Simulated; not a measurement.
# ErSi2: a trial structure relaxed

Aim: relax a trial structure of ErSi2 and see where it ends.

Program: an electronic-structure code. Level of theory: DFT PBE, scalar-relativistic, plane waves, PAW; 4f electrons in the core of a trivalent norm-conserving potential. These are calculated values, not measurements.

**1. The structure to begin with**

The structure is hexagonal, space group P6/mmm (No. 191). Conventional cell: a = 3.713 Å, b = 3.713 Å, c = 3.962 Å, α = 90.00°, β = 90.00°, γ = 120.00°. Around Er (site symmetry 6/mmm) lie 12 Si at 2.92 Å. Around Si (site symmetry -6m2) lie 3 Si at 2.14 Å and 6 Er at 2.92 Å.

Structure file:

```
CELL_PARAMETERS angstrom
3.71333 0.00000 0.00000
-1.85667 3.21584 0.00000
0.00000 0.00000 3.96225
ATOMIC_POSITIONS crystal
Er 0.00000 0.00000 0.00000
Si 0.33333 0.66667 0.50000
Si 0.66667 0.33333 0.50000
```

The cell is invented: species swapped into a database cell of TiB2 (P6/mmm, No. 191), with Er on the Ti sites and Si on the B sites. The dimensions are guesses.

**2. A first look at the guess**

The input, input.yaml:

```yaml
crystal:
  lattice:
    - [3.71333294, 0.0, 0.0]
    - [-1.85666647, 3.21584066, 0.0]
    - [0.0, 0.0, 3.96225291]
  atoms:
    - { symbol: Er, position: [0.0, 0.0, 0.0] }
    - { symbol: Si, position: [0.33333333, 0.66666667, 0.5] }
    - { symbol: Si, position: [0.66666667, 0.33333333, 0.5] }
basis:
  ecutwfc: 770
kpoints:
  mp_grid: { grid: [6, 6, 4] }
hamiltonian:
  xc: pbe
  pseudopotentials:
    kind: paw
    paw: { Er: "pseudopotentials/pbe/nc/lanthanide_3plus/Er.nc.paw" }
scf:
  occupations: { method: gaussian, width: 0.1 }
  lower_state_search: "off"
output:
  forces: true
  stress: true
  eigenvalues: true
```

Command:

```bash
$ dft run input.yaml --threads 1 --pin off --max-ram 2560MiB --backend cpu --events-out ev --progress --plain --runs-dir out
```

The log of the run (excerpt; [...] marks lines left out):

```text
Warning: RAYON_NUM_THREADS=1 ignored (pool sized by the plan → 1); use --threads N
Er: read from a norm-conserving record beside PAW files; such a site has no one-centre terms, and under a hybrid no exact exchange with its core (scaled_semilocal), whatever hamiltonian.pseudopotentials.frozen_core_exchange says
[...]
Pseudopotentials: kind: paw
Pseudopotential: Er, nc, valence charge 11, recommended cutoff 761.918815 eV (normal), <dir>
Pseudopotential: Si, paw, valence charge 4, recommended cutoff 420 eV (normal), Si.paw
Functional definition: PBE
[...]
Crystal: 3 atoms, lattice volume = 47.315 Å³
Basis set: ecut = 770 eV, 2291 PW (Γ), exchange–correlation on 72×72×72 points (8 copies of the dense FFT grid, shifted against one another)
Bands: 14, of which v1, the nominal top of the filled ones, is band 10 counted from 1 (9 counted from 0)
Symmetry: 24 space group operations
Space group: P6/mmm (ITA 191), of the structure as read, at distance tolerance 3.6e-5 Å
k-points: 21 of 144
[...]
SCF iter   1: F=—  HF=-2500.744403 eV  |F-HF|=—  |Δ(HF+E_count)|=         —  Δρ=3.05e-2  dr2=3.47e-1  ethr=3.10e-3  ⟨swp⟩=5.2  Hψ=1737  notcnv=0
[...]
SCF iter   6: F=-2500.633847 eV  HF=-2500.633847 eV  |F-HF|=7.29e-9  |Δ(HF+E_count)|=   9.62e-7  Δρ=9.44e-6  dr2=1.37e-8  ethr=5.26e-10  ⟨swp⟩=7.7  Hψ=1555  notcnv=0
[...]
SCF converged after 6 iterations
Free energy (F): -2500.633847 eV
[...]
E sigma→0 (E₀):  -2500.629893 eV
Entropy (-TS):   -0.007908 eV (-2.636 meV/atom)
Fermi energy:    13.990034 eV
[...]
--- Forces (eV/Å), atoms counted from 1 ---
  atom   1  Er     0.00000000     0.00000000     0.00000000
  atom   2  Si     0.00000000     0.00000000     0.00000000
  atom   3  Si     0.00000000    -0.00000000     0.00000000
[...]
--- Stress (GPa, compression-positive) ---
       35.653467       0.000000       0.000000
        0.000000      35.653467       0.000000
        0.000000       0.000000      10.027600
  P = ⅓ Tr σ = 27.1115 GPa (271.115 kbar)
--- Band table (eV; the first three rows and the last of 21) ---
  k-point 0: bands = ["-36.7963", "-10.8219", "-10.6205", "-10.6205", "-0.0222", "10.0624", "10.0624", "10.5053", "11.2658", "14.3461", "14.9555", "14.9555", "16.6593", "16.6593"]
[...]
```

Wall time 3.7 s (1 thread of Intel Xeon at 2.50GHz (Skylake/Cascade Lake), shared host); peak memory 0.34 GiB.

Read-out: pressure 27.1 GPa, largest force 0.00 eV/Å, gap on this mesh none (metal). A guess like this is first relaxed loosely on the coarse mesh.

**3. A loose first relaxation**

input.yaml: that of step 2 with these lines changed.

```diff
@@ -25 +25,6 @@
   eigenvalues: true
+relax:
+  adjacent_minimum: "off"
+  f_tol: 0.04
+  max_steps: 70
+  cell: { stress_tol: 0.4 }
```

Command:

```bash
$ dft run input.yaml --threads 1 --pin off --max-ram 2560MiB --backend cpu --events-out ev --progress --plain --runs-dir out
```

The log of the run:

```text
Warning: RAYON_NUM_THREADS=1 ignored (pool sized by the plan → 1); use --threads N
Er: read from a norm-conserving record beside PAW files; such a site has no one-centre terms, and under a hybrid no exact exchange with its core (scaled_semilocal), whatever hamiltonian.pseudopotentials.frozen_core_exchange says
Engine: dft, x86_64-unknown-linux-gnu
[... 4 set-up lines as earlier in the session ...]
  parameter kappa = 0.804
  parameter beta = 0.06672455060314922
  exchange = pbe_x(kappa = kappa, mu = beta*pi^2/3)
  correlation = pbe_c(beta = beta)
Crystal: 3 atoms, lattice volume = 47.315 Å³
Basis set: ecut = 770 eV, 2291 PW (Γ), exchange–correlation on 72×72×72 points (8 copies of the dense FFT grid, shifted against one another)
Bands: 14, of which v1, the nominal top of the filled ones, is band 10 counted from 1 (9 counted from 0)
[... 2 set-up lines as earlier in the session ...]
k-points: 21 of 144
Non-local potential: Er, projectors of the file, l = 0: 2, l = 1: 2, l = 2: 2, l = 3: 1
Non-local potential: Si, projectors of the file, l = 0: 2, l = 1: 2, l = 2: 2
PAW form: soft (Blöchl's): semilocal exchange-correlation on the pseudo side does not see the compensation charge
PAW one-centre angular grid: Si, 110 points (default); XC on 64 Gauss nodes
Initial density: superposition of atomic densities (chi_scale 0.1, normalization cell, long waves kept (reshape's long-wave potential 0.00 eV rms))
Initial wavefunctions: pseudopotential atomic-orbital guess
Functional: x = pbe(κ = 0.804, μ = 0.2195149727645171), c = pbe(β = 0.06672455060314922)
SCF iter   1: F=—  HF=-2500.744402 eV  |F-HF|=—  |Δ(HF+E_count)|=         —  Δρ=3.05e-2  dr2=3.47e-1  ethr=3.10e-3  ⟨swp⟩=5.2  Hψ=1737  notcnv=0
preconditioner: auto → none  [insulator: Δε(μ)=0.153 eV  Ē_g=8.591 eV  σ=0.100 eV  W_gap=0.63  n_scr=8 (ndim 8)  ℏωp=17.9 eV  f_vac=0.000  D(μ)=1.92/eV (n_scr^D=20)  ε∞_Penn≈5.3]
SCF iter   2: F=—  HF=-2500.652234 eV  |F-HF|=—  |Δ(HF+E_count)|=   9.22e-2  Δρ=1.38e-2  dr2=5.90e-2  ethr=1.83e-3  ⟨swp⟩=2.7  Hψ=572  notcnv=0  defer=5
SCF iter   3: F=—  HF=-2500.637514 eV  |F-HF|=—  |Δ(HF+E_count)|=   1.47e-2  Δρ=5.11e-3  dr2=1.32e-2  ethr=3.10e-4  ⟨swp⟩=2.4  Hψ=489  notcnv=0  defer=5
SCF iter   4: F=—  HF=-2500.633828 eV  |F-HF|=—  |Δ(HF+E_count)|=   3.69e-3  Δρ=3.89e-4  dr2=3.77e-5  ethr=6.95e-5  ⟨swp⟩=2.1  Hψ=400  notcnv=0  defer=5
SCF iter   5: F=—  HF=-2500.633846 eV  |F-HF|=—  |Δ(HF+E_count)|=   1.78e-5  Δρ=7.60e-5  dr2=9.23e-7  ethr=1.99e-7  ⟨swp⟩=2.3  Hψ=499  notcnv=0  defer=5
SCF iter   6: F=-2500.633847 eV  HF=-2500.633847 eV  |F-HF|=7.30e-9  |Δ(HF+E_count)|=   9.63e-7  Δρ=9.44e-6  dr2=1.37e-8  ethr=5.26e-10  ⟨swp⟩=7.7  Hψ=1555  notcnv=0
SCF 1 converged in 6 iterations: F = -2500.633847 eV  dr2 = 1.37e-8
relax step   1: F+E_penalty+E_count = -2500.63384705 eV  Δ(F+E_penalty+E_count) = +0.000e0 eV  max|allowed force component| = 1.480e-16 eV/Å  Δτ_max = 0.0000 Å  P = +27.112 GPa  Ω = 47.315 Å³  (6 SCF iters, dr2 threshold 1.00e-7 eV, accepted)
Crystal: 3 atoms, lattice volume = 53.343 Å³
Basis set: ecut = 770 eV, 2569 PW (Γ), exchange–correlation on 72×72×72 points (8 copies of the dense FFT grid, shifted against one another)
Initial density: handed on by an earlier stage of this run
Initial wavefunctions: those handed on with the density
iter 1 solved again at ethr=9.93e-5 eV; its pass at ethr=3.10e-3 eV (dr2=1.89e-2 eV) is discarded
SCF iter   1: F=—  HF=-2501.329685 eV  |F-HF|=—  |Δ(HF+E_count)|=         —  Δρ=6.18e-3  dr2=1.93e-2  ethr=9.93e-5  ⟨swp⟩=1.3  Hψ=2158  notcnv=0
preconditioner: auto → none  [insulator: Δε(μ)=0.161 eV  Ē_g=7.840 eV  σ=0.100 eV  W_gap=0.75  n_scr=8 (ndim 8)  ℏωp=16.9 eV  f_vac=0.000  D(μ)=1.19/eV (n_scr^D=8)  ε∞_Penn≈5.6]
SCF iter   2: F=—  HF=-2501.321907 eV  |F-HF|=—  |Δ(HF+E_count)|=   7.78e-3  Δρ=2.58e-3  dr2=2.83e-3  ethr=9.93e-5  ⟨swp⟩=2.1  Hψ=388  notcnv=0
SCF iter   3: F=—  HF=-2501.320614 eV  |F-HF|=—  |Δ(HF+E_count)|=   1.29e-3  Δρ=8.30e-4  dr2=5.44e-4  ethr=1.49e-5  ⟨swp⟩=2.8  Hψ=477  notcnv=0
SCF iter   4: F=—  HF=-2501.320396 eV  |F-HF|=—  |Δ(HF+E_count)|=   2.18e-4  Δρ=1.23e-4  dr2=5.40e-6  ethr=2.86e-6  ⟨swp⟩=2.1  Hψ=413  notcnv=0
SCF iter   5: F=—  HF=-2501.320394 eV  |F-HF|=—  |Δ(HF+E_count)|=   1.98e-6  Δρ=3.17e-5  dr2=2.13e-7  ethr=1.58e-9  ⟨swp⟩=5.5  Hψ=1739  notcnv=0
SCF iter   6: F=-2501.320394 eV  HF=-2501.320394 eV  |F-HF|=3.65e-9  |Δ(HF+E_count)|=   1.34e-7  Δρ=5.18e-6  dr2=6.78e-9  ethr=1.12e-9  ⟨swp⟩=2.9  Hψ=1094  notcnv=0
SCF 2 converged in 6 iterations: F = -2501.320394 eV  dr2 = 6.78e-9
relax step   2: F+E_penalty+E_count = -2501.32039428 eV  Δ(F+E_penalty+E_count) = -6.865e-1 eV  max|allowed force component| = 1.419e-16 eV/Å  Δτ_max = 0.0000 Å  P = +7.223 GPa  Ω = 53.343 Å³  energy of the carried Pulay correction = -2.263e-4 eV  (6 SCF iters, dr2 threshold 3.00e-7 eV, accepted)
Crystal: 3 atoms, lattice volume = 54.766 Å³
Basis set: ecut = 770 eV, 2651 PW (Γ), exchange–correlation on 72×72×72 points (8 copies of the dense FFT grid, shifted against one another)
iter 1 solved again at ethr=7.87e-5 eV; its pass at ethr=3.10e-3 eV (dr2=1.50e-2 eV) is discarded
SCF iter   1: F=—  HF=-2501.460373 eV  |F-HF|=—  |Δ(HF+E_count)|=         —  Δρ=4.75e-3  dr2=1.54e-2  ethr=7.87e-5  ⟨swp⟩=1.1  Hψ=2261  notcnv=0
preconditioner: auto → none  [insulator: Δε(μ)=0.138 eV  Ē_g=7.643 eV  σ=0.100 eV  W_gap=0.62  n_scr=8 (ndim 8)  ℏωp=16.6 eV  f_vac=0.000  D(μ)=1.19/eV (n_scr^D=8)  ε∞_Penn≈5.7]
SCF iter   2: F=—  HF=-2501.455674 eV  |F-HF|=—  |Δ(HF+E_count)|=   4.70e-3  Δρ=1.77e-3  dr2=1.59e-3  ethr=7.87e-5  ⟨swp⟩=2.0  Hψ=409  notcnv=0
SCF iter   3: F=—  HF=-2501.455234 eV  |F-HF|=—  |Δ(HF+E_count)|=   4.40e-4  Δρ=8.02e-4  dr2=2.35e-4  ethr=8.35e-6  ⟨swp⟩=2.7  Hψ=468  notcnv=0
SCF iter   4: F=—  HF=-2501.455178 eV  |F-HF|=—  |Δ(HF+E_count)|=   5.60e-5  Δρ=1.03e-4  dr2=2.98e-6  ethr=1.24e-6  ⟨swp⟩=2.2  Hψ=406  notcnv=0
SCF iter   5: F=-2501.455179 eV  HF=-2501.455178 eV  |F-HF|=1.58e-8  |Δ(HF+E_count)|=   5.41e-7  Δρ=1.63e-5  dr2=9.15e-8  ethr=1.58e-9  ⟨swp⟩=7.0  Hψ=1741  notcnv=0
SCF 3 converged in 5 iterations: F = -2501.455179 eV  dr2 = 9.15e-8
relax step   3: F+E_penalty+E_count = -2501.45517851 eV  Δ(F+E_penalty+E_count) = -1.348e-1 eV  max|allowed force component| = 3.701e-17 eV/Å  Δτ_max = 0.0000 Å  P = +2.262 GPa  Ω = 54.766 Å³  energy of the carried Pulay correction = -2.683e-4 eV  (5 SCF iters, dr2 threshold 3.00e-7 eV, accepted)
Crystal: 3 atoms, lattice volume = 56.030 Å³
Basis set: ecut = 770 eV, 2687 PW (Γ), exchange–correlation on 72×72×72 points (8 copies of the dense FFT grid, shifted against one another)
iter 1 solved again at ethr=5.05e-6 eV; its pass at ethr=3.10e-3 eV (dr2=9.60e-4 eV) is discarded
SCF iter   1: F=—  HF=-2501.465120 eV  |F-HF|=—  |Δ(HF+E_count)|=         —  Δρ=1.01e-3  dr2=8.66e-4  ethr=5.05e-6  ⟨swp⟩=2.0  Hψ=2132  notcnv=0
preconditioner: auto → none  [insulator: Δε(μ)=0.128 eV  Ē_g=7.576 eV  σ=0.100 eV  W_gap=0.60  n_scr=8 (ndim 8)  ℏωp=16.5 eV  f_vac=0.000  D(μ)=0.87/eV (n_scr^D=2)  ε∞_Penn≈5.7]
SCF iter   2: F=—  HF=-2501.464811 eV  |F-HF|=—  |Δ(HF+E_count)|=   3.09e-4  Δρ=3.58e-4  dr2=6.17e-5  ethr=4.56e-6  ⟨swp⟩=2.3  Hψ=415  notcnv=0
SCF iter   3: F=—  HF=-2501.464788 eV  |F-HF|=—  |Δ(HF+E_count)|=   2.28e-5  Δρ=1.41e-4  dr2=9.89e-6  ethr=3.25e-7  ⟨swp⟩=2.1  Hψ=415  notcnv=0
SCF iter   4: F=—  HF=-2501.464785 eV  |F-HF|=—  |Δ(HF+E_count)|=   3.11e-6  Δρ=3.24e-5  dr2=4.03e-7  ethr=5.21e-8  ⟨swp⟩=2.4  Hψ=425  notcnv=0
SCF iter   5: F=-2501.464785 eV  HF=-2501.464785 eV  |F-HF|=3.58e-9  |Δ(HF+E_count)|=   5.10e-8  Δρ=4.52e-6  dr2=5.84e-9  ethr=1.58e-9  ⟨swp⟩=5.5  Hψ=1404  notcnv=0
SCF 4 converged in 5 iterations: F = -2501.464785 eV  dr2 = 5.84e-9
relax step   4: F+E_penalty+E_count = -2501.46478504 eV  Δ(F+E_penalty+E_count) = -9.607e-3 eV  max|allowed force component| = 3.701e-17 eV/Å  Δτ_max = 0.0000 Å  P = +0.271 GPa  Ω = 56.030 Å³  energy of the carried Pulay correction = -3.124e-4 eV  (5 SCF iters, dr2 threshold 3.00e-7 eV, accepted)
Crystal: 3 atoms, lattice volume = 56.180 Å³
iter 1 solved again at ethr=1.05e-7 eV; its pass at ethr=3.10e-3 eV (dr2=1.99e-5 eV) is discarded
SCF iter   1: F=—  HF=-2501.465053 eV  |F-HF|=—  |Δ(HF+E_count)|=         —  Δρ=2.16e-4  dr2=2.32e-5  ethr=1.05e-7  ⟨swp⟩=3.1  Hψ=2105  notcnv=0
preconditioner: auto → none  [insulator: Δε(μ)=0.133 eV  Ē_g=7.553 eV  σ=0.100 eV  W_gap=0.60  n_scr=8 (ndim 8)  ℏωp=16.4 eV  f_vac=0.000  D(μ)=0.88/eV (n_scr^D=2)  ε∞_Penn≈5.7]
SCF iter   2: F=—  HF=-2501.465044 eV  |F-HF|=—  |Δ(HF+E_count)|=   8.72e-6  Δρ=9.10e-5  dr2=3.47e-6  ethr=1.05e-7  ⟨swp⟩=2.0  Hψ=408  notcnv=0
SCF iter   3: F=—  HF=-2501.465043 eV  |F-HF|=—  |Δ(HF+E_count)|=   9.66e-7  Δρ=2.85e-5  dr2=6.17e-7  ethr=1.82e-8  ⟨swp⟩=2.9  Hψ=477  notcnv=0
SCF iter   4: F=-2501.465043 eV  HF=-2501.465043 eV  |F-HF|=7.87e-11  |Δ(HF+E_count)|=   1.96e-7  Δρ=4.80e-6  dr2=6.83e-9  ethr=1.58e-9  ⟨swp⟩=6.0  Hψ=1429  notcnv=0
SCF 5 converged in 4 iterations: F = -2501.465043 eV  dr2 = 6.83e-9
relax step   5: F+E_penalty+E_count = -2501.46504270 eV  Δ(F+E_penalty+E_count) = -2.577e-4 eV  max|allowed force component| = 1.357e-16 eV/Å  Δτ_max = 0.0000 Å  P = -0.022 GPa  Ω = 56.180 Å³  energy of the carried Pulay correction = -3.171e-4 eV  (4 SCF iters, dr2 threshold 3.00e-7 eV, accepted)
Basis set: ecut = 770 eV, 2687 PW (Γ), exchange–correlation on 80×80×72 points (8 copies of the dense FFT grid, shifted against one another)
Initial wavefunctions: pseudopotential atomic-orbital guess (no wavefunctions were taken with the density)
iter 1 solved again at ethr=6.27e-8 eV; its pass at ethr=3.10e-3 eV (dr2=1.19e-5 eV) is discarded
SCF iter   1: F=—  HF=-2501.467992 eV  |F-HF|=—  |Δ(HF+E_count)|=         —  Δρ=3.14e-4  dr2=3.35e-6  ethr=6.27e-8  ⟨swp⟩=3.0  Hψ=2650  notcnv=0
preconditioner: auto → none  [insulator: Δε(μ)=0.133 eV  Ē_g=7.554 eV  σ=0.100 eV  W_gap=0.60  n_scr=8 (ndim 8)  ℏωp=16.4 eV  f_vac=0.000  D(μ)=0.88/eV (n_scr^D=2)  ε∞_Penn≈5.7]
SCF iter   2: F=—  HF=-2501.468005 eV  |F-HF|=—  |Δ(HF+E_count)|=   1.32e-5  Δρ=1.58e-4  dr2=8.27e-7  ethr=1.76e-8  ⟨swp⟩=2.0  Hψ=445  notcnv=0
SCF iter   3: F=—  HF=-2501.468010 eV  |F-HF|=—  |Δ(HF+E_count)|=   4.61e-6  Δρ=3.05e-6  dr2=2.84e-9  ethr=4.35e-9  ⟨swp⟩=2.2  Hψ=478  notcnv=0
SCF iter   4: F=-2501.468010 eV  HF=-2501.468010 eV  |F-HF|=5.99e-10  |Δ(HF+E_count)|=   1.71e-9  Δρ=1.13e-6  dr2=8.59e-10  ethr=1.01e-11  ⟨swp⟩=5.8  Hψ=1289  notcnv=0
SCF 6 converged in 4 iterations: F = -2501.468010 eV  dr2 = 8.59e-10
relax step   6: F+E_penalty+E_count = -2501.46800967 eV  Δ(F+E_penalty+E_count) = -2.967e-3 eV  max|allowed force component| = 1.357e-16 eV/Å  Δτ_max = 0.0000 Å  P = +0.087 GPa  Ω = 56.180 Å³  stress off target by 1.21e-1 GPa  SCF on the basis re-selected at this cell (its energy is not comparable with the rows above)  (4 SCF iters)
basis re-selected at this cell: Δ(F+E_penalty+E_count) = -2.967e-3 eV, ΔP = +0.110 GPa vs the last step (what re-selecting the basis moved, of the pressure what is left beyond the Pulay correction that the steps carried, after the strain that the cell walked since its last selection, with what the two solves' SCF thresholds leave and, on support functions, any second-order correction that the steps lacked; it is no measure of the basis error at this ecutwfc). The dense FFT grid was sized anew with the basis: this SCF ran on 40×40×36 points, the steps before it on 36×36×36, so part of this shift can come from that change (see relax.cell in the input reference). This SCF's stress stands 1.21e-1 GPa from its target on what of the cell is left free (relax.cell.stress_tol is 4.00e-1 GPa) and its largest allowed force component is 1.36e-16 eV/Å (relax.f_tol is 4.00e-2 eV/Å): within both
SCF converged after 4 iterations
Free energy (F): -2501.468010 eV
Harris-Foulkes:  -2501.468010 eV  (|F-HF|=5.99e-10)
Internal energy: -2501.463587 eV  (E = F + TS)
E sigma→0 (E₀):  -2501.465798 eV
Entropy (-TS):   -0.004423 eV (-1.474 meV/atom)
Fermi energy:    11.304294 eV
--- Per-component energies (eV) ---
  E_band       = -92.845959
  E_kinetic    = 388.312584
  E_local      = -592.766224  (includes V_loc(G=0)·N_el)
  E_nonlocal   = 45.372764
  E_hartree    = 187.928960
  E_xc         = -426.590518
  E_vxc        = -304.751309  (∫ρ·V_xc dr)
  E_paw        = -1025.478790  (= ΣΔE_a)
  E_vpaw       = -4.872215  (= ΣTr[D̂ρ^β])
  E_aug_tail   = 0.000001  (compensation charges beyond the density's cutoff)
  E_ewald      = -1078.242365
  E_smearing   = -0.004423  (= −TS)
  E_closure    = -0.000000  (closes the sum)
  Σ components = -2501.468010   (vs F -2501.468010, Δ=0.00e0)
--- Forces (eV/Å), atoms counted from 1 ---
  atom   1  Er    -0.00000000     0.00000000     0.00000000
  atom   2  Si     0.00000000     0.00000000     0.00000000
  atom   3  Si     0.00000000    -0.00000000     0.00000000
  max |Σ_I F_I| component: 3.70e-17 eV/Å
--- Stress (GPa, compression-positive) ---
        0.120718      -0.000000       0.000000
        0.000000       0.120718       0.000000
        0.000000       0.000000       0.020994
  P = ⅓ Tr σ = 0.0875 GPa (0.875 kbar)
--- Band table (eV; the first three rows and the last of 21) ---
  k-point 0: bands = ["-39.7356", "-13.5670", "-13.5429", "-13.5429", "-1.1470", "7.7615", "7.7615", "8.9529", "9.7317", "10.1616", "12.2641", "12.2641", "14.0102", "14.0102"]
  k-point 1: bands = ["-39.7341", "-13.6392", "-13.5365", "-13.5365", "-0.6667", "6.3358", "8.1374", "8.1374", "10.5715", "10.8015", "10.8015", "12.2194", "13.3328", "13.3328"]
  k-point 2: bands = ["-39.7325", "-13.7098", "-13.5301", "-13.5301", "-0.0470", "4.8248", "8.6851", "8.6851", "10.0781", "10.0781", "11.2039", "11.9127", "11.9127", "13.8917"]
  k-point 20: bands = ["-39.7280", "-13.6635", "-13.6190", "-13.6190", "2.2041", "2.2041", "6.1132", "8.1535", "8.1535", "12.0228", "13.9542", "13.9542", "15.4947", "15.6792"]
--- Relaxed structure (5 steps of the walk, 5 accepted, 1 SCFs on fresh bases) ---
  F+E_penalty+E_count = -2501.46800967 eV   max|allowed force component| = 1.357e-16 eV/Å   (the final SCF, on the basis selected at the relaxed cell)
  cell:  # Å, volume = 56.1801 Å³
    - [4.045566890971014, 0.0, 0.0]
    - [-2.022783445485507, 3.5035637002901288, 0.0]
    - [0.0, 0.0, 3.963633251295574]
  atoms:
    - { symbol: Er, position: [1.794788110737603e-34, 1.6635791283626193e-36, 0.0] }
    - { symbol: Si, position: [0.33333333333333326, 0.6666666666666665, 0.5] }
    - { symbol: Si, position: [0.6666666666666665, 0.33333333333333326, 0.5] }
```

Run time: 32 s. Hardware: 1 thread of Intel Xeon at 2.50GHz (Skylake/Cascade Lake), shared host; peak memory 0.38 GiB.

Relaxation path:

```csv
step,energy from step 1 (eV/cell),largest force component (eV/Å),pressure (GPa),volume (Å³)
1,0.0000,0.0000,27.11,47.32
2,-0.6865,0.0000,7.22,53.34
3,-0.8213,0.0000,2.26,54.77
4,-0.8309,0.0000,0.27,56.03
5,-0.8312,0.0000,-0.02,56.18
6,-0.8342,0.0000,0.09,56.18
```

Step 1 is the start. Step 6 repeats the geometry before it on a plane-wave basis chosen anew for that cell, so its energy need not be comparable with the rows above.

|  | before | after | change |
| --- | --- | --- | --- |
| a (Å) | 3.713 | 4.046 | +8.9 % |
| b (Å) | 3.713 | 4.046 | +8.9 % |
| c (Å) | 3.962 | 3.964 | 0.0 % |
| volume (Å³/atom) | 15.77 | 18.73 | +18.7 % |
| shortest distance (Å) | 2.144 | 2.336 | +8.9 % |
| space group (0.01 Å) | P6/mmm | P6/mmm | same |

The run keeps the 24 symmetry operations of the start, so it could not have lowered the symmetry.

(Continued in part 2 of 2.)
